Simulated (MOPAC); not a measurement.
# RM1 run of C6H6O2 (catechol)

Aim: a geometry optimisation of C6H6O2 (catechol). 

Program for the calculation: MOPAC 23.2.5.

4 further runs of the same task are left out: 4 set aside as unsound or not needed.

### Step 1. The system as given

C6H6O2 has 14 atoms, charge 0, and is taken as a singlet. As SMILES, `Oc1ccccc1O`. All atoms were displaced at random from a relaxed shape. The run starts from this shape.

Bond lengths: O1–C2 1.383 Å, C2–C3 1.398 Å, C3–C4 1.399 Å, C4–C5 1.395 Å, C5–C6 1.387 Å, C2–C7 1.401 Å, C6–C7 1.364 Å, C7–O8 1.368 Å, O1–H9 0.944 Å, C3–H10 1.076 Å, C4–H11 1.060 Å, C5–H12 1.076 Å, C6–H13 1.077 Å, O8–H14 0.978 Å. Some angles: O1–C2–C3 118.4°, O1–C2–C7 121.4°, C3–C2–C7 120.2°, C2–C3–C4 119.9°, C3–C4–C5 118.9°, C4–C5–C6 120.2°, C5–C6–C7 121.5°, C2–C7–C6 119.1°, C2–C7–O8 120.4°, C6–C7–O8 120.5°.

### Step 2. A geometry optimisation at RM1

run.mop reads:

```
RM1 MULLIK CYCLES=300 GNORM=0.01 PRECISE DISP THREADS=1 AUX(PRECISION=6)
C6H6O2 optimise

O      0.922057    -1.144749     1.855240
C      0.494544    -0.424799     0.754436
C      1.443231     0.296218     0.023079
C      1.041651     1.062769    -1.076734
C     -0.301629     1.051586    -1.452475
C     -1.221686     0.306173    -0.729403
C     -0.841678    -0.456897     0.335668
O     -1.761936    -1.207563     1.015049
H      0.211807    -1.262054     2.465385
H      2.469458     0.264156     0.345671
H      1.751011     1.621246    -1.632237
H     -0.625752     1.643374    -2.290297
H     -2.258628     0.290727    -1.018958
H     -1.334026    -1.983688     1.428225
```

Started as:

```sh
$ mopac run.mop
```

**Question.** What will come out? Wanted: total energy at the end; dipole moment; HOMO energy; LUMO energy; HOMO–LUMO gap; heat of formation.

**Answer.** As computed:

Level: RM1.

| quantity | value |
| --- | --- |
| total energy at the end | -53.99095 Eh |
| dipole moment | 2.09 D |
| HOMO energy | -8.71 eV |
| LUMO energy | 0.45 eV |
| HOMO–LUMO gap | 9.17 eV |
| heat of formation | -67.7 kcal/mol |

**Reading.** At the final geometry: Bond lengths: O1–C2 1.355 Å, C2–C3 1.396 Å, C3–C4 1.389 Å, C4–C5 1.390 Å, C5–C6 1.389 Å, C2–C7 1.404 Å, C6–C7 1.392 Å, C7–O8 1.361 Å, O1–H9 0.963 Å, C3–H10 1.094 Å, C4–H11 1.094 Å, C5–H12 1.094 Å, C6–H13 1.094 Å, O8–H14 0.963 Å. Some angles: O1–C2–C3 115.6°, O1–C2–C7 124.6°, C3–C2–C7 119.8°, C2–C3–C4 119.3°, C3–C4–C5 120.7°, C4–C5–C6 120.5°, C5–C6–C7 119.2°, C2–C7–C6 120.5°, C2–C7–O8 115.9°, C6–C7–O8 123.7°. The optimisation took 125 steps and changed the energy by -0.284 eV. The measured heat of formation at 298 K is -63.9 kcal/mol (CRC Handbook of Chemistry and Physics); the method is off by -3.8 kcal/mol.

**Sources of the measured values.**

From CRC Handbook of Chemistry and Physics, for the gas at 298.15 K: heat of formation -63.9 kcal/mol.

Run time: the MOPAC run behind this (14 atoms in its input) took 0.89 s of wall time on one thread of Arm Neoverse N1. The host was shared with other jobs.
